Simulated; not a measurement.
**MoS2 (2H MoS2): relaxing the atoms and phonons**

Aim: for MoS2 (2H MoS2), 2 runs in a chain (relaxing the atoms and phonons).

Method: DFT PBE, scalar-relativistic, plane waves, PAW.

**Experimental background.**

“Stacking-Dependent Interlayer Phonons in 3R and 2H MoS2”, 2019, arxiv:1901.11230 reports, for a bulk crystal of MoS2 at 300 K: Raman line 32.9 cm⁻¹.

The runs below are set against these values where they give the same quantity.

**1. The starting structure**

The structure is hexagonal, space group P6_3/mmc (No. 194). Conventional cell: a = 3.169 Å, b = 3.169 Å, c = 12.324 Å, α = 90.00°, β = 90.00°, γ = 120.00°. Mo (site symmetry -6m2) is surrounded by 6 S at 2.41 Å. S (site symmetry 3m) has 3 Mo at 2.41 Å as nearest neighbours.

Coordinates:

```cif
data_structure
_symmetry_space_group_name_H-M 'P 1'
_symmetry_Int_Tables_number 1
_cell_length_a 3.1690
_cell_length_b 3.1690
_cell_length_c 12.3240
_cell_angle_alpha 90.000
_cell_angle_beta 90.000
_cell_angle_gamma 120.000
_cell_volume 107.18
loop_
_atom_site_label
_atom_site_type_symbol
_atom_site_fract_x
_atom_site_fract_y
_atom_site_fract_z
_atom_site_occupancy
Mo1 Mo 0.33333 0.66667 0.25000 1
Mo2 Mo 0.66667 0.33333 0.75000 1
S1 S 0.33333 0.66667 0.62300 1
S2 S 0.66667 0.33333 0.12300 1
S3 S 0.33333 0.66667 0.87700 1
S4 S 0.66667 0.33333 0.37700 1
```

The structure rests on an entry of the Crystallography Open Database; cell or positions may have been set otherwise for this series.

**2. Relaxing the atoms: MoS2 (2H MoS2), no spin**

Input file input.yaml:

```yaml
crystal:
  lattice:
    - [3.169, 0.0, 0.0]
    - [-1.5845, 2.7444345046, 0.0]
    - [0.0, 0.0, 12.324]
  atoms:
    - { symbol: Mo, position: [0.3333333333, 0.6666666667, 0.25] }
    - { symbol: Mo, position: [0.6666666667, 0.3333333333, 0.75] }
    - { symbol: S, position: [0.3333333333, 0.6666666667, 0.623] }
    - { symbol: S, position: [0.6666666667, 0.3333333333, 0.123] }
    - { symbol: S, position: [0.3333333333, 0.6666666667, 0.877] }
    - { symbol: S, position: [0.6666666667, 0.3333333333, 0.377] }
scf:
  occupations: { method: fixed }
output:
  forces: true
  stress: true
  eigenvalues: true
  write_density: true
  write_potential: true
  elf: true
  volumetric_format: npy
hamiltonian:
  xc: pbe
basis:
  ecutwfc: 480
kpoints:
  mp_grid: { grid: [12, 12, 3] }
relax:
  f_tol: 0.001
  max_steps: 40
```

Run with:

```
dft run input.yaml --threads 8 --pin off --max-ram 24576MiB --backend cpu --events-out ev --progress --plain --runs-dir out
```

What it wrote (excerpt; [...] marks lines left out):

```text
Warning: output.stress: scf.convergence.dr2_threshold = 1e-9 eV (the default of a walk held to its f_tol) is looser than the 6e-10 eV advised for a printed stress (1e-10 eV for each atom of the cell: 6). What an SCF threshold leaves in a stress goes as its square root, and in the free [...]
Warning: RAYON_NUM_THREADS=8 ignored (pool sized by the plan → 8); use --threads N
[...]
Pseudopotentials: kind: paw
Pseudopotential: Mo, paw, valence charge 14, recommended cutoff 420 eV (normal), Mo.paw
Pseudopotential: S, paw, valence charge 6, recommended cutoff 420 eV (normal), S.paw
Functional definition: PBE
[...]
Crystal: 6 atoms, lattice volume = 107.183 Å³
Basis set: ecut = 480 eV, 2565 PW (Γ), exchange–correlation on 48×48×180 points (8 copies of the dense FFT grid, shifted against one another)
Bands: 32, of which v1, the nominal top of the filled ones, is band 26 counted from 1 (25 counted from 0)
Symmetry: 24 space group operations
Space group: P63/mmc (ITA 194), of the structure as read, at distance tolerance 4.8e-5 Å
k-points: 38 of 432
[...]
SCF iter   1: F=—  HF=-13525.529104 eV  |F-HF|=—  |Δ(HF+E_count)|=         —  Δρ=5.49e-3  dr2=7.50e-3  ethr=1.77e-3  ⟨swp⟩=5.0  Hψ=4428  notcnv=0  defer=116
[...]
relax step   1: F+E_penalty+E_count = -13525.54347119 eV  Δ(F+E_penalty+E_count) = +0.000e0 eV  max|allowed force component| = 6.554e-2 eV/Å  Δτ_max = 0.0000 Å  (6 SCF iters, dr2 threshold 1.00e-7 eV, accepted)
[...]
relax step   3: F+E_penalty+E_count = -13525.54391573 eV  Δ(F+E_penalty+E_count) = -1.040e-4 eV  max|allowed force component| = 2.340e-5 eV/Å  Δτ_max = 0.0016 Å  (4 SCF iters, dr2 threshold 6.34e-8 eV, accepted)
[...]
relax step   4: F+E_penalty+E_count = -13525.54391574 eV  Δ(F+E_penalty+E_count) = -1.054e-8 eV  max|allowed force component| = 3.164e-5 eV/Å  Δτ_max = 0.0000 Å  (5 SCF iters, accepted)
SCF converged after 5 iterations
Free energy (F): -13525.543916 eV
[...]
E sigma→0 (E₀):  -13525.543916 eV
Fermi energy:    10.905846 eV
[...]
--- Forces (eV/Å), atoms counted from 1 ---
  atom   1  Mo     0.00000000    -0.00000000     0.00000000
  atom   2  Mo     0.00000000     0.00000000     0.00000000
  atom   3  S      0.00000000     0.00000000    -0.00003164
  atom   4  S     -0.00000000    -0.00000000    -0.00003164
  atom   5  S     -0.00000000     0.00000000     0.00003164
  atom   6  S      0.00000000    -0.00000000     0.00003164
[...]
--- Stress (GPa, compression-positive) ---
        2.046525       0.000000       0.000000
        0.000000       2.046525      -0.000000
        0.000000      -0.000000       2.829570
  P = ⅓ Tr σ = 2.3075 GPa (23.075 kbar)
--- Band table (eV; the first three rows and the last of 38) ---
[...]
--- Relaxed structure (4 steps of the walk, 4 accepted, 0 SCFs on fresh bases) ---
  F+E_penalty+E_count = -13525.54391574 eV   max|allowed force component| = 3.164e-5 eV/Å
  atoms:
    - { symbol: Mo, position: [0.33333333333333337, 0.6666666666666667, 0.24999999999999997] }
    - { symbol: Mo, position: [0.6666666666666666, 0.33333333333333337, 0.75] }
    - { symbol: S, position: [0.33333333333333337, 0.6666666666666667, 0.6232749751405473] }
    - { symbol: S, position: [0.6666666666666666, 0.33333333333333337, 0.12327497514054742] }
    - { symbol: S, position: [0.33333333333333337, 0.6666666666666667, 0.8767250248594524] }
    - { symbol: S, position: [0.6666666666666666, 0.33333333333333337, 0.3767250248594526] }
```

It took 3 s on 8 threads of Intel Xeon 6975P-C (Granite Rapids), shared host; peak memory 0.65 GiB.

The steps of the relaxation:

| step | E - E(step 1) (eV/cell) | largest force component (eV/Å) |
| --- | --- | --- |
| 1 | 0.0000 | 0.0655 |
| 2 | -0.0003 | 0.0319 |
| 3 | -0.0004 | 0.0000 |
| 4 | -0.0004 | 0.0000 |

Step 1 is the start.

Density in a lattice plane of the grid's cell (edges 3.17 and 12.32 Å, at 0.333 of the third edge), which holds Mo and S.

Values in e/Å³, 12 rows by 6 columns:
```
0.26 0.39 0.27 0.11 0.07 0.11
0.42 0.48 0.43 0.44 0.62 0.44
0.49 0.24 0.56 4.56 6.48 4.50
0.42 0.48 0.43 0.44 0.62 0.44
0.26 0.39 0.27 0.11 0.07 0.11
0.04 0.04 0.04 0.06 0.08 0.06
0.26 0.09 0.27 0.96 1.18 0.94
0.42 0.23 0.43 1.01 1.04 0.99
0.49 0.96 0.55 0.27 0.25 0.27
0.42 0.23 0.43 1.01 1.04 0.99
0.26 0.09 0.27 0.96 1.18 0.94
0.04 0.04 0.04 0.06 0.08 0.06
```
Columns run along the first of these edges and rows up along the second, over one cell in 6 and 12 even steps from the bottom left corner. Atoms in the plane (fractional): Mo at (0.67, 0.75), S at (0.67, 0.12), S at (0.67, 0.38).

ELF in the same plane.

Ten even steps from ' ' (0.02) to '@' (0.95):
```
==**==      
##%%##::  ::
####**::..::
::==::==##==
::::::##--##
::==::==##==
####**::..::
##%%##::  ::
==**==      
      ..--..
==  ==@@@@@@
##..##%%--%%
##..**##::##
::..::******
::==::......
::..::******
##..**##::##
##..##%%--%%
==  ==@@@@@@
      ..--..
```
Columns run along the first of these edges and rows up along the second, over one cell in 6 and 20 even steps from the bottom left corner. Atoms in the plane (fractional): Mo at (0.67, 0.75), S at (0.67, 0.12), S at (0.67, 0.38).

Both are smooth fields of the valence electrons: close to the nuclei they are not physical.

The highest ELF values outside the cores: 0.95 beside S, off the lines to its neighbours, 0.9 Å from S; 0.87 on the S–Mo line, 0.8 Å from S.

**3. Phonons**

It takes the final geometry of step 2.

Input file input.yaml:

```yaml
crystal:
  lattice:
    - [3.169, 0.0, 0.0]
    - [-1.5845, 2.7444345046, 0.0]
    - [0.0, 0.0, 12.324]
  atoms:
    - { symbol: Mo, position: [0.3333333333, 0.6666666667, 0.25] }
    - { symbol: Mo, position: [0.6666666667, 0.3333333333, 0.75] }
    - { symbol: S, position: [0.3333333333, 0.6666666667, 0.6232749751] }
    - { symbol: S, position: [0.6666666667, 0.3333333333, 0.1232749751] }
    - { symbol: S, position: [0.3333333333, 0.6666666667, 0.8767250249] }
    - { symbol: S, position: [0.6666666667, 0.3333333333, 0.3767250249] }
scf:
  occupations: { method: fixed }
output: {}
hamiltonian:
  xc: pbe
basis:
  ecutwfc: 480
kpoints:
  mp_grid: { grid: [12, 12, 3] }
phonons:
  method: dfpt
  dielectric: false
  eigenvectors: false
  qpoints: [[0, 0, 0], [0.5, 0, 0], [0.3333333333333, 0.3333333333333, 0]]
```

Run with:

```
dft run input.yaml --threads 8 --pin off --max-ram 24576MiB --backend cpu --events-out ev --progress --plain --runs-dir out
```

What it wrote (excerpt; [...] marks lines left out):

```text
Warning: RAYON_NUM_THREADS=8 ignored (pool sized by the plan → 8); use --threads N
The run solves and reports these wavevectors of phonons.qpoints, in the list's order, at another value: [0.3333333333333, 0.3333333333333, 0.0] as [0.3333333333333333, 0.3333333333333333, 0.0].
[...]
[... 4 set-up lines as earlier in the session ...]
[...]
Crystal: 6 atoms, lattice volume = 107.183 Å³
Basis set: ecut = 480 eV, 2565 PW (Γ), exchange–correlation on 48×48×180 points (8 copies of the dense FFT grid, shifted against one another)
Bands: 32, of which v1, the nominal top of the filled ones, is band 26 counted from 1 (25 counted from 0)
[... 1 set-up line as earlier in the session ...]
k-points: 38 of 432
[...]
  ASR residual: 1.117e-4 → 0.000e0 eV/Å²; symmetrization residual: 2.585e-6 eV/Å²
  ASR residual per site (eV/Å²): 1.47e-5 1.47e-5 1.12e-4 1.12e-4 1.12e-4 1.12e-4
  Γ frequencies (cm⁻¹): 0.00 0.00 0.00 29.84 29.84 55.96 279.17 279.17 281.29 281.29 376.59 376.59 376.76 376.76 400.02 405.94 460.20 464.30
  non-analytic LO–TO correction: not included (Born effective charges unavailable; polar crystals: no LO–TO splitting at Γ)
--- Phonons (arbitrary-q DFPT): 3 explicit q-points ---
  q = [0, 0, 0] (of the zone-centre solve; hermiticity 1.72e-7, symmetrization 5.49e-13): -0.00 -0.00 -0.00 29.84 29.84 55.96 279.17 279.17 281.29 281.29 376.59 376.59 376.76 376.76 400.02 405.94 460.20 464.30
  q = [0.5, 0, 0] (4 solved perturbations in 573 linear systems a pass and spin channel, the states on 218 of 432 k-point pairs; hermiticity 2.00e-5, symmetrization 2.98e-6): 153.38 156.75 167.90 176.72 229.85 232.64 299.72 302.55 326.16 334.22 351.45 351.86 358.18 359.43 380.95 381.90 [...]
  sum rule: each row above includes the acoustic sum rule's correction from the zone centre's row sums; it moved no ω² by more than (0.97 cm⁻¹)²
```

Run time: 41 s. Hardware: 8 threads of Intel Xeon 6975P-C (Granite Rapids), shared host; peak memory 2.2 GiB.

The optical modes at Γ, the three translations left out (i: imaginary):

```tsv
cm⁻¹	meV	modes
30	3.7	2
56	6.9	1
279	34.6	2
281	34.9	2
377	46.7	2
377	46.7	2
400	49.6	1
406	50.3	1
460	57.1	1
464	57.6	1
```

**4. Results**

```
step  volume (Å³/atom)  pressure (GPa)  energy (eV)  gap on the mesh (eV)  time
   2             17.86             2.3   -13525.544                  0.89   3 s
```

```
                                 quantity           value
optical modes at Γ (without the LO field)  30 to 464 cm⁻¹
```

No zone-centre mode is imaginary. That tests stability at Γ alone. These are transverse frequencies: in a polar insulator the field of longitudinal modes, left out here, lifts some of them. Measured lines, each beside the nearest calculated frequency (matched by position alone): 33 measured, 30 calculated cm⁻¹; the first is 32.9 cm⁻¹ (300 K; “Stacking-Dependent Interlayer Phonons in 3R and 2H MoS2”, 2019, arxiv:1901.11230). Layers here are held mostly by dispersion, which this level lacks, so their spacing and the stiffness across them are unreliable there.

The gaps are Kohn-Sham values of a semilocal functional, not quasiparticle or optical gaps. Such gaps usually fall short of the measured ones.
